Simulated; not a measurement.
# InSe: Sb on a In site

Aim: put Sb on a In site into a supercell of InSe (R3m host), relax it, and see where its spin, its levels and any extra charge sit.

The COD entry's cell or inner coordinates are ideal or old and differ from later refinements, so a difference from it is no clean test against experiment.

Program: an electronic-structure code. Level of theory: DFT PBE, scalar-relativistic, plane waves, PAW. These are calculated values, not measurements.

## (1) Starting point

Symmetry: R3m, No. 160, trigonal system. Conventional cell: a = 4.000 Å, b = 4.000 Å, c = 25.320 Å, α = 90.00°, β = 90.00°, γ = 120.00°. In (site symmetry 3m) has 3 Se at 2.64 Å and 1 In at 2.82 Å in its first shell of neighbours. In (site symmetry 3m) is surrounded by 3 Se at 2.63 Å and 1 In at 2.82 Å. Se (site symmetry 3m) is surrounded by 3 In at 2.64 Å. Se (site symmetry 3m) has 3 In at 2.63 Å in its first shell of neighbours.

Structure file:

```cif
data_structure
_symmetry_space_group_name_H-M 'P 1'
_symmetry_Int_Tables_number 1
_cell_length_a 8.0000
_cell_length_b 13.8564
_cell_length_c 17.0372
_cell_angle_alpha 93.886
_cell_angle_beta 96.741
_cell_angle_gamma 90.000
_cell_volume 1871.17
loop_
_atom_site_label
_atom_site_type_symbol
_atom_site_fract_x
_atom_site_fract_y
_atom_site_fract_z
_atom_site_occupancy
In1 In 0.00000 0.00000 0.00000 1
In2 In 0.50000 0.00000 0.00000 1
In3 In 0.25000 0.25000 0.00000 1
In4 In 0.37500 0.12500 0.50000 1
In5 In 0.75000 0.25000 0.00000 1
In6 In 0.87500 0.12500 0.50000 1
In7 In 0.50000 0.50000 0.00000 1
In8 In 0.62500 0.37500 0.50000 1
In9 In 0.00000 0.50000 0.00000 1
In10 In 0.12500 0.37500 0.50000 1
In11 In 0.75000 0.75000 0.00000 1
In12 In 0.87500 0.62500 0.50000 1
In13 In 0.25000 0.75000 0.00000 1
In14 In 0.37500 0.62500 0.50000 1
In15 In 0.12500 0.87500 0.50000 1
In16 In 0.62500 0.87500 0.50000 1
In17 In 0.04177 0.01392 0.16710 1
In18 In 0.54178 0.01392 0.16710 1
In19 In 0.29178 0.26393 0.16710 1
In20 In 0.41678 0.13892 0.66710 1
In21 In 0.79178 0.26393 0.16710 1
In22 In 0.91678 0.13892 0.66710 1
In23 In 0.54178 0.51392 0.16710 1
In24 In 0.66678 0.38893 0.66710 1
In25 In 0.04177 0.51392 0.16710 1
In26 In 0.16677 0.38893 0.66710 1
In27 In 0.79178 0.76392 0.16710 1
In28 In 0.91678 0.63892 0.66710 1
In29 In 0.29177 0.76392 0.16710 1
In30 In 0.41677 0.63892 0.66710 1
In31 In 0.16677 0.88892 0.66710 1
In32 In 0.66677 0.88892 0.66710 1
Se1 Se 0.23119 0.07706 0.92475 1
Se2 Se 0.73119 0.07706 0.92475 1
Se3 Se 0.48119 0.32706 0.92475 1
Se4 Se 0.60619 0.20206 0.42475 1
Se5 Se 0.98119 0.32706 0.92475 1
Se6 Se 0.10619 0.20206 0.42475 1
Se7 Se 0.73119 0.57706 0.92475 1
Se8 Se 0.85619 0.45206 0.42475 1
Se9 Se 0.23119 0.57706 0.92475 1
Se10 Se 0.35619 0.45206 0.42475 1
Se11 Se 0.98119 0.82706 0.92475 1
Se12 Se 0.10619 0.70206 0.42475 1
Se13 Se 0.48119 0.82706 0.92475 1
Se14 Se 0.60619 0.70206 0.42475 1
Se15 Se 0.35619 0.95206 0.42475 1
Se16 Se 0.85619 0.95206 0.42475 1
Se17 Se 0.31054 0.10351 0.24215 1
Se18 Se 0.81054 0.10351 0.24215 1
Se19 Se 0.56054 0.35351 0.24215 1
Se20 Se 0.68554 0.22851 0.74215 1
Se21 Se 0.06054 0.35351 0.24215 1
Se22 Se 0.18554 0.22851 0.74215 1
Se23 Se 0.81054 0.60351 0.24215 1
Se24 Se 0.93554 0.47851 0.74215 1
Se25 Se 0.31054 0.60351 0.24215 1
Se26 Se 0.43554 0.47851 0.74215 1
Se27 Se 0.06054 0.85351 0.24215 1
Se28 Se 0.18554 0.72851 0.74215 1
Se29 Se 0.56054 0.85351 0.24215 1
Se30 Se 0.68554 0.72851 0.74215 1
Se31 Se 0.43554 0.97851 0.74215 1
Se32 Se 0.93554 0.97851 0.74215 1
```

The runs take a perfect supercell of 64 atoms; the defect goes to fractional position (0.000, 0.000, 0.000).

## (2) The perfect supercell

File input.yaml:

```yaml
crystal:
  lattice:
    - [-4.0, -6.928203, 0.0]
    - [12.0, -6.928203, 0.0]
    - [0.0, 2.309401, 16.88]
  atoms:
    - { symbol: In, position: [0.0, 0.0, 0.0] }
    - { symbol: In, position: [0.5, 0.0, 0.0] }
    - { symbol: In, position: [0.25, 0.25, 0.0] }
    - { symbol: In, position: [0.375, 0.125, 0.5] }
    - { symbol: In, position: [0.75, 0.25, 0.0] }
    - { symbol: In, position: [0.875, 0.125, 0.5] }
    - { symbol: In, position: [0.5, 0.5, 0.0] }
    - { symbol: In, position: [0.625, 0.375, 0.5] }
    - { symbol: In, position: [0.0, 0.5, 0.0] }
    - { symbol: In, position: [0.125, 0.375, 0.5] }
    - { symbol: In, position: [0.75, 0.75, 0.0] }
    - { symbol: In, position: [0.875, 0.625, 0.5] }
    - { symbol: In, position: [0.25, 0.75, 0.0] }
    - { symbol: In, position: [0.375, 0.625, 0.5] }
    - { symbol: In, position: [0.125, 0.875, 0.5] }
    - { symbol: In, position: [0.625, 0.875, 0.5] }
    - { symbol: In, position: [0.041775, 0.013925, 0.1671] }
    - { symbol: In, position: [0.541775, 0.013925, 0.1671] }
    - { symbol: In, position: [0.291775, 0.263925, 0.1671] }
    - { symbol: In, position: [0.416775, 0.138925, 0.6671] }
    - { symbol: In, position: [0.791775, 0.263925, 0.1671] }
    - { symbol: In, position: [0.916775, 0.138925, 0.6671] }
    - { symbol: In, position: [0.541775, 0.513925, 0.1671] }
    - { symbol: In, position: [0.666775, 0.388925, 0.6671] }
    - { symbol: In, position: [0.041775, 0.513925, 0.1671] }
    - { symbol: In, position: [0.166775, 0.388925, 0.6671] }
    - { symbol: In, position: [0.791775, 0.763925, 0.1671] }
    - { symbol: In, position: [0.916775, 0.638925, 0.6671] }
    - { symbol: In, position: [0.291775, 0.763925, 0.1671] }
    - { symbol: In, position: [0.416775, 0.638925, 0.6671] }
    - { symbol: In, position: [0.166775, 0.888925, 0.6671] }
    - { symbol: In, position: [0.666775, 0.888925, 0.6671] }
    - { symbol: Se, position: [0.231187, 0.077062, 0.924748] }
    - { symbol: Se, position: [0.731187, 0.077062, 0.924748] }
    - { symbol: Se, position: [0.481188, 0.327063, 0.924752] }
    - { symbol: Se, position: [0.606187, 0.202062, 0.424748] }
    - { symbol: Se, position: [0.981188, 0.327063, 0.924752] }
    - { symbol: Se, position: [0.106187, 0.202062, 0.424748] }
    - { symbol: Se, position: [0.731187, 0.577062, 0.924748] }
    - { symbol: Se, position: [0.856188, 0.452063, 0.424752] }
    - { symbol: Se, position: [0.231187, 0.577062, 0.924748] }
    - { symbol: Se, position: [0.356188, 0.452063, 0.424752] }
    - { symbol: Se, position: [0.981187, 0.827062, 0.924748] }
    - { symbol: Se, position: [0.106187, 0.702062, 0.424748] }
    - { symbol: Se, position: [0.481187, 0.827062, 0.924748] }
    - { symbol: Se, position: [0.606187, 0.702062, 0.424748] }
    - { symbol: Se, position: [0.356187, 0.952062, 0.424748] }
    - { symbol: Se, position: [0.856187, 0.952062, 0.424748] }
    - { symbol: Se, position: [0.310537, 0.103512, 0.242148] }
    - { symbol: Se, position: [0.810538, 0.103513, 0.242152] }
    - { symbol: Se, position: [0.560537, 0.353512, 0.242148] }
    - { symbol: Se, position: [0.685537, 0.228512, 0.742148] }
    - { symbol: Se, position: [0.060537, 0.353512, 0.242148] }
    - { symbol: Se, position: [0.185537, 0.228512, 0.742148] }
    - { symbol: Se, position: [0.810537, 0.603512, 0.242148] }
    - { symbol: Se, position: [0.935537, 0.478512, 0.742148] }
    - { symbol: Se, position: [0.310537, 0.603512, 0.242148] }
    - { symbol: Se, position: [0.435537, 0.478512, 0.742148] }
    - { symbol: Se, position: [0.060537, 0.853512, 0.242148] }
    - { symbol: Se, position: [0.185537, 0.728512, 0.742148] }
    - { symbol: Se, position: [0.560537, 0.853512, 0.242148] }
    - { symbol: Se, position: [0.685537, 0.728512, 0.742148] }
    - { symbol: Se, position: [0.435537, 0.978512, 0.742148] }
    - { symbol: Se, position: [0.935537, 0.978512, 0.742148] }
basis:
  ecutwfc: 420
  fft_grid_basis: typed
kpoints:
  mp_grid: { grid: [2, 1, 1] }
hamiltonian:
  xc: pbe
  pseudopotentials: { kind: paw }
scf:
  occupations: { method: gaussian, width: 0.05 }
output:
  forces: true
  stress: false
  eigenvalues: true
  bader: false
  write_density: true
  volumetric_format: npy
```

Command:

```
dft run input.yaml --threads 8 --pin off --max-ram 16384MiB --backend cpu --events-out ev --progress --plain --runs-dir out
```

The log of the run (excerpt; [...] marks lines left out):

```text
Warning: the atoms were moved onto the symmetric positions of the space group found under crystal.symmetry.tolerance 1.0e-5 (fractional; no operation is sought that the atoms, as they stand in a round, miss by more than twice it, and no atom is moved by as much as it), and the run uses [...]
Warning: RAYON_NUM_THREADS=8 ignored (pool sized by the plan → 8); use --threads N
[...]
Pseudopotentials: kind: paw
Pseudopotential: In, paw, valence charge 13, recommended cutoff 420 eV (normal), In.paw
Pseudopotential: Se, paw, valence charge 16, recommended cutoff 420 eV (normal), Se.paw
Functional definition: PBE
[...]
Crystal: 64 atoms, lattice volume = 1871.169 Å³
Basis set: ecut = 420 eV, 36627 PW (Γ), exchange–correlation on 108×192×240 points (8 copies of the dense FFT grid, shifted against one another)
[...]
k-points: 2
[...]
SCF iter   1: F=—  HF=-354173.225578 eV  |F-HF|=—  |Δ(HF+E_count)|=         —  Δρ=1.36e-3  dr2=1.13e-1  ethr=1.77e-3  ⟨swp⟩=5.5  Hψ=4204  notcnv=0  defer=45
[...]
SCF iter   8: F=-354173.210248 eV  HF=-354173.210248 eV  |F-HF|=9.90e-10  |Δ(HF+E_count)|=   1.37e-7  Δρ=7.27e-7  dr2=1.58e-8  ethr=1.08e-11  ⟨swp⟩=9.5  Hψ=4303  notcnv=0
[...]
SCF converged after 8 iterations
Free energy (F): -354173.210248 eV
[...]
E sigma→0 (E₀):  -354173.210248 eV
Fermi energy:    7.505868 eV
[...]
--- Forces (eV/Å), atoms counted from 1 ---
  atom   1  In    -0.00792749     0.00136452     0.35933514
  atom   2  In    -0.00792749     0.00136452     0.35933514
  atom   3  In    -0.00792749     0.00136452     0.35933514
  atom   4  In    -0.00792749     0.00136452     0.35933514
  atom   5  In    -0.00792749     0.00136452     0.35933514
  atom   6  In    -0.00792749     0.00136452     0.35933514
  atom   7  In    -0.00792749     0.00136452     0.35933514
  atom   8  In    -0.00792749     0.00136452     0.35933514
[...]
--- Band table (eV) ---
[...]
```

Run time: 31 s. Hardware: 8 threads of Arm Neoverse V1, shared host; peak memory 8.5 GiB.

## (3) Relaxing the defect cell

Atoms within 3.2 Å of the site are nudged at random by about 0.03 Å, and the nearest get small starting moments, so that symmetry and spin can break.

Changes to input.yaml since step 2:

```diff
@@ -6,3 +6,3 @@
   atoms:
-    - { symbol: In, position: [0.0, 0.0, 0.0] }
+    - { symbol: Sb, position: [-0.0019228088, -0.0023013972, 0.0031130651], spin: 0.5 }
     - { symbol: In, position: [0.5, 0.0, 0.0] }
@@ -22,3 +22,3 @@
     - { symbol: In, position: [0.625, 0.875, 0.5] }
-    - { symbol: In, position: [0.041775, 0.013925, 0.1671] }
+    - { symbol: In, position: [0.0345855055, 0.0133223483, 0.1674713661] }
     - { symbol: In, position: [0.541775, 0.013925, 0.1671] }
@@ -38,4 +38,4 @@
     - { symbol: In, position: [0.666775, 0.888925, 0.6671] }
-    - { symbol: Se, position: [0.231187, 0.077062, 0.924748] }
-    - { symbol: Se, position: [0.731187, 0.077062, 0.924748] }
+    - { symbol: Se, position: [0.2308864163, 0.0743893905, 0.9262222302], spin: 0.5 }
+    - { symbol: Se, position: [0.7287729056, 0.0758940493, 0.9248895443], spin: 0.5 }
     - { symbol: Se, position: [0.481188, 0.327063, 0.924752] }
@@ -48,3 +48,3 @@
     - { symbol: Se, position: [0.356188, 0.452063, 0.424752] }
-    - { symbol: Se, position: [0.981187, 0.827062, 0.924748] }
+    - { symbol: Se, position: [0.9841339832, 0.8247057194, 0.9264718443], spin: 0.5 }
     - { symbol: Se, position: [0.106187, 0.702062, 0.424748] }
@@ -70,2 +70,4 @@
     - { symbol: Se, position: [0.935537, 0.978512, 0.742148] }
+magnetization:
+  spin_polarized: true
 basis:
@@ -83,5 +85,10 @@
   stress: false
-  eigenvalues: true
+  eigenvalues: false
   bader: false
-  write_density: true
+  write_density: false
   volumetric_format: npy
+  populations: true
+relax:
+  adjacent_minimum: "off"
+  max_steps: 30
+  f_tol: 0.05
```

Command:

```
dft run input.yaml --threads 8 --pin off --max-ram 16384MiB --backend cpu --events-out ev --progress --plain --runs-dir out
```

The log of the run:

```text
settings of this run that can trade accuracy for cost: output.eigenvalues: false. Do not mix this run's numbers with those of runs without the same settings; the input reference describes each key
Warning: RAYON_NUM_THREADS=8 ignored (pool sized by the plan → 8); use --threads N
Engine: dft, aarch64-unknown-linux-gnu
[... 1 set-up line as earlier in the session ...]
Pseudopotential: Sb, paw, valence charge 15, recommended cutoff 420 eV (normal), Sb.paw
[... 3 set-up lines as earlier in the session ...]
  parameter kappa = 0.804
  parameter beta = 0.06672455060314922
  exchange = pbe_x(kappa = kappa, mu = beta*pi^2/3)
  correlation = pbe_c(beta = beta)
Crystal: 64 atoms, lattice volume = 1871.169 Å³
Basis set: ecut = 420 eV, 36627 PW (Γ), exchange–correlation on 108×192×240 points (8 copies of the dense FFT grid, shifted against one another)
Bands: 560, of which v1, the nominal top of the filled ones, is band 465 counted from 1 (464 counted from 0)
Symmetry: 1 space group operations
Space group: P1 (ITA 1), of the structure as read, at distance tolerance 1.2e-4 Å
Magnetic group: BNS 1.1 (UNI 1), of the structure as read, at distance tolerance 1.2e-4 Å
k-points: 2
Non-local potential: Sb, projectors of the file, l = 0: 2, l = 1: 2, l = 2: 2, l = 3: 2
Non-local potential: In, projectors of the file, l = 0: 2, l = 1: 2, l = 2: 2, l = 3: 2
Non-local potential: Se, projectors of the file, l = 0: 2, l = 1: 2, l = 2: 3, l = 3: 1
PAW form: soft (Blöchl's): semilocal exchange-correlation on the pseudo side does not see the compensation charge
PAW one-centre angular grid: Sb, 590 points (default); XC on 64 Gauss nodes
PAW one-centre angular grid: In, 590 points (default); XC on 64 Gauss nodes
PAW one-centre angular grid: Se, 590 points (default); XC on 64 Gauss nodes
Starting moments: Σ|m| = 2 μB on 4 of 64 sites
Initial wavefunctions: pseudopotential atomic-orbital guess
Functional: x = pbe(κ = 0.804, μ = 0.2195149727645171), c = pbe(β = 0.06672455060314922)
SCF iter   1: F=—  HF=-355100.282543 eV  |F-HF|=—  |Δ(HF+E_count)|=         —  Δρ=2.71e-2 (↑2.71e-2 ↓2.53e-2)  dr2=2.48e2  dr2_m=1.25e0  M=0.005 μB ∫|m|=0.237 μB  β_m=0.30  ethr=3.10e-3  ⟨swp⟩=6.0  Hψ=8749  notcnv=0
preconditioner: auto → Resta (q_TF=auto, 2.428 Å⁻¹)  ε∞=3.1  [insulator: Δε(μ)=0.167 eV  Ē_g=14.525 eV  σ=0.050 eV  W_gap=0.98  n_scr=450 (ndim 8)  ℏωp=21.0 eV  f_vac=0.030  D(μ)=1.12/eV (n_scr^D=0)  ε∞_Penn≈3.1]
spin=Collinear: Resta preconditioning applied to the charge; magnetization (m = ρ↑ − ρ↓) channel mixes plain (no charge-response kernel on spin).
SCF iter   2: F=—  HF=-355063.907000 eV  |F-HF|=—  |Δ(HF+E_count)|=    3.64e1  Δρ=1.44e-2 (↑1.44e-2 ↓1.30e-2)  dr2=2.75e1  dr2_m=6.16e-1  M=0.111 μB ∫|m|=0.191 μB  β_m=0.30  ethr=3.10e-3  ⟨swp⟩=3.0  Hψ=3840  notcnv=0  defer=338
SCF iter   3: F=—  HF=-355058.666546 eV  |F-HF|=—  |Δ(HF+E_count)|=    5.24e0  Δρ=8.97e-3 (↑8.97e-3 ↓7.94e-3)  dr2=3.78e0  dr2_m=3.01e-1  M=0.280 μB ∫|m|=0.325 μB  β_m=0.30  ethr=2.96e-3  ⟨swp⟩=2.8  Hψ=2661  notcnv=0  defer=353
SCF iter   4: F=—  HF=-355057.778637 eV  |F-HF|=—  |Δ(HF+E_count)|=   8.88e-1  Δρ=5.43e-3 (↑5.43e-3 ↓4.76e-3)  dr2=1.16e0  dr2_m=1.49e-1  M=0.338 μB ∫|m|=0.375 μB  β_m=0.30  ethr=4.06e-4  ⟨swp⟩=4.0  Hψ=2320  notcnv=0  defer=353
SCF iter   5: F=—  HF=-355057.509767 eV  |F-HF|=—  |Δ(HF+E_count)|=   2.69e-1  Δρ=2.37e-3 (↑2.37e-3 ↓2.26e-3)  dr2=1.37e-1  dr2_m=7.33e-2  M=0.337 μB ∫|m|=0.372 μB  β_m=0.30  ethr=1.25e-4  ⟨swp⟩=2.0  Hψ=2536  notcnv=0  defer=353
SCF iter   6: F=—  HF=-355057.527534 eV  |F-HF|=—  |Δ(HF+E_count)|=   1.78e-2  Δρ=1.64e-3 (↑1.53e-3 ↓1.64e-3)  dr2=2.37e-2  dr2_m=3.62e-2  M=0.324 μB ∫|m|=0.359 μB  β_m=0.30  ethr=1.48e-5  ⟨swp⟩=2.0  Hψ=3033  notcnv=0  defer=353
Mixer restart at iter 6: flushing history
[... 152 lines left out ...]
    - { symbol: Se, position: [0.23484385781942374, 0.5735172141663121, 0.9236434072018698] }
    - { symbol: Se, position: [0.35574459629523014, 0.4509901723841059, 0.4227610450979117] }
    - { symbol: Se, position: [0.9888415833006136, 0.7978458787629691, 0.9121580405250908] }
    - { symbol: Se, position: [0.1055569310921794, 0.7024350681358198, 0.42237255226044224] }
    - { symbol: Se, position: [0.48907854993223243, 0.8293600455522148, 0.9252262116933323] }
    - { symbol: Se, position: [0.607367873662991, 0.7022953764348733, 0.4236473939044841] }
    - { symbol: Se, position: [0.35663113227467513, 0.9519227894740073, 0.4240203224795188] }
    - { symbol: Se, position: [0.856644858419212, 0.9520456118938098, 0.4243286254078598] }
    - { symbol: Se, position: [0.3108609318921642, 0.10440757796748744, 0.246693188298897] }
    - { symbol: Se, position: [0.8189585559399418, 0.1033187886232385, 0.2442130908278456] }
    - { symbol: Se, position: [0.5619299297288414, 0.35577871431169095, 0.24687526142195787] }
    - { symbol: Se, position: [0.6864908233109999, 0.22948540580801602, 0.7437710501953194] }
    - { symbol: Se, position: [0.06143359406858683, 0.35644290905329923, 0.2459358898600916] }
    - { symbol: Se, position: [0.186668678334656, 0.22860771488904527, 0.7443242293106753] }
    - { symbol: Se, position: [0.812842492232199, 0.6062027442533611, 0.2443569220360034] }
    - { symbol: Se, position: [0.9363476422672723, 0.4788289402038799, 0.743776740187453] }
    - { symbol: Se, position: [0.3113905801730689, 0.6056457957145127, 0.24509467192650133] }
    - { symbol: Se, position: [0.4374062901486011, 0.4789046040958628, 0.7430854151169446] }
    - { symbol: Se, position: [0.06153620878549074, 0.859320090001763, 0.23902774412835248] }
    - { symbol: Se, position: [0.18901846770165456, 0.7279988869377971, 0.7429465844032951] }
    - { symbol: Se, position: [0.5634072818702512, 0.8536652258362623, 0.24433538295250873] }
    - { symbol: Se, position: [0.6858087591795333, 0.727887262783284, 0.7430523410477173] }
    - { symbol: Se, position: [0.43545707350434615, 0.9788356944569495, 0.7436925049851127] }
    - { symbol: Se, position: [0.9365854466818586, 0.978485457820365, 0.7464065924183821] }
--- Löwdin populations: 64 sites ---
  site symbol       q [e]    m [muB]
     0     Sb     14.5022     0.0000
     1     In     12.8006     0.0000
     2     In     12.7773     0.0000
     3     In     12.7679     0.0000
     4     In     12.7848     0.0000
     5     In     12.7678     0.0000
     6     In     12.7868    -0.0000
     7     In     12.7699     0.0000
     8     In     12.7656     0.0000
     9     In     12.7679    -0.0000
    10     In     12.7935    -0.0000
    11     In     12.7678    -0.0000
    12     In     12.7876     0.0000
    13     In     12.7692    -0.0000
    14     In     12.7657     0.0000
    15     In     12.7668    -0.0000
    16     In     12.8446     0.0000
    17     In     12.7655    -0.0000
    18     In     12.7663     0.0000
    19     In     12.7671     0.0000
    20     In     12.7666    -0.0000
    21     In     12.7670     0.0000
    22     In     12.7688     0.0000
    23     In     12.7683     0.0000
    24     In     12.7669    -0.0000
    25     In     12.7656    -0.0000
    26     In     12.7672     0.0000
    27     In     12.7658     0.0000
    28     In     12.7661     0.0000
    29     In     12.7716     0.0000
    30     In     12.7683    -0.0000
    31     In     12.7672     0.0000
    32     Se     16.1519    -0.0000
    33     Se     16.1948    -0.0000
    34     Se     16.1843     0.0000
    35     Se     16.1783    -0.0000
    36     Se     16.1817    -0.0000
    37     Se     16.1817    -0.0000
    38     Se     16.1754    -0.0000
    39     Se     16.1832    -0.0000
    40     Se     16.1772    -0.0000
    41     Se     16.1828     0.0000
    42     Se     16.2034     0.0000
    43     Se     16.1790     0.0000
    44     Se     16.1925    -0.0000
    45     Se     16.1823    -0.0000
    46     Se     16.1794    -0.0000
    47     Se     16.1835    -0.0000
    48     Se     16.1764     0.0000
    49     Se     16.1757     0.0000
    50     Se     16.1761     0.0000
    51     Se     16.1787    -0.0000
    52     Se     16.1770     0.0000
    53     Se     16.1817     0.0000
    54     Se     16.1778     0.0000
    55     Se     16.1776     0.0000
    56     Se     16.1784    -0.0000
    57     Se     16.1773    -0.0000
    58     Se     16.1855    -0.0000
    59     Se     16.1752    -0.0000
    60     Se     16.1750     0.0000
    61     Se     16.1777    -0.0000
    62     Se     16.1833     0.0000
    63     Se     16.1994     0.0000
  spilling = 0.001851 (of n_electrons = 930.000000)
settings of this run that can trade accuracy for cost: output.eigenvalues: false. Do not mix this run's numbers with those of runs without the same settings; the input reference describes each key
```

Wall time 7.9 min (8 threads of Arm Neoverse V1, shared host); peak memory 12 GiB.

```
step  energy from step 1 (eV)  largest force component (eV/Å)
   1                    0.000                           1.016
   2                   -0.425                           0.521
   3                   -0.642                           0.326
   4                   -0.697                           0.127
   5                   -0.702                           0.093
   6                   -0.707                           0.044
```

(Part 1 of 3 ends here.)
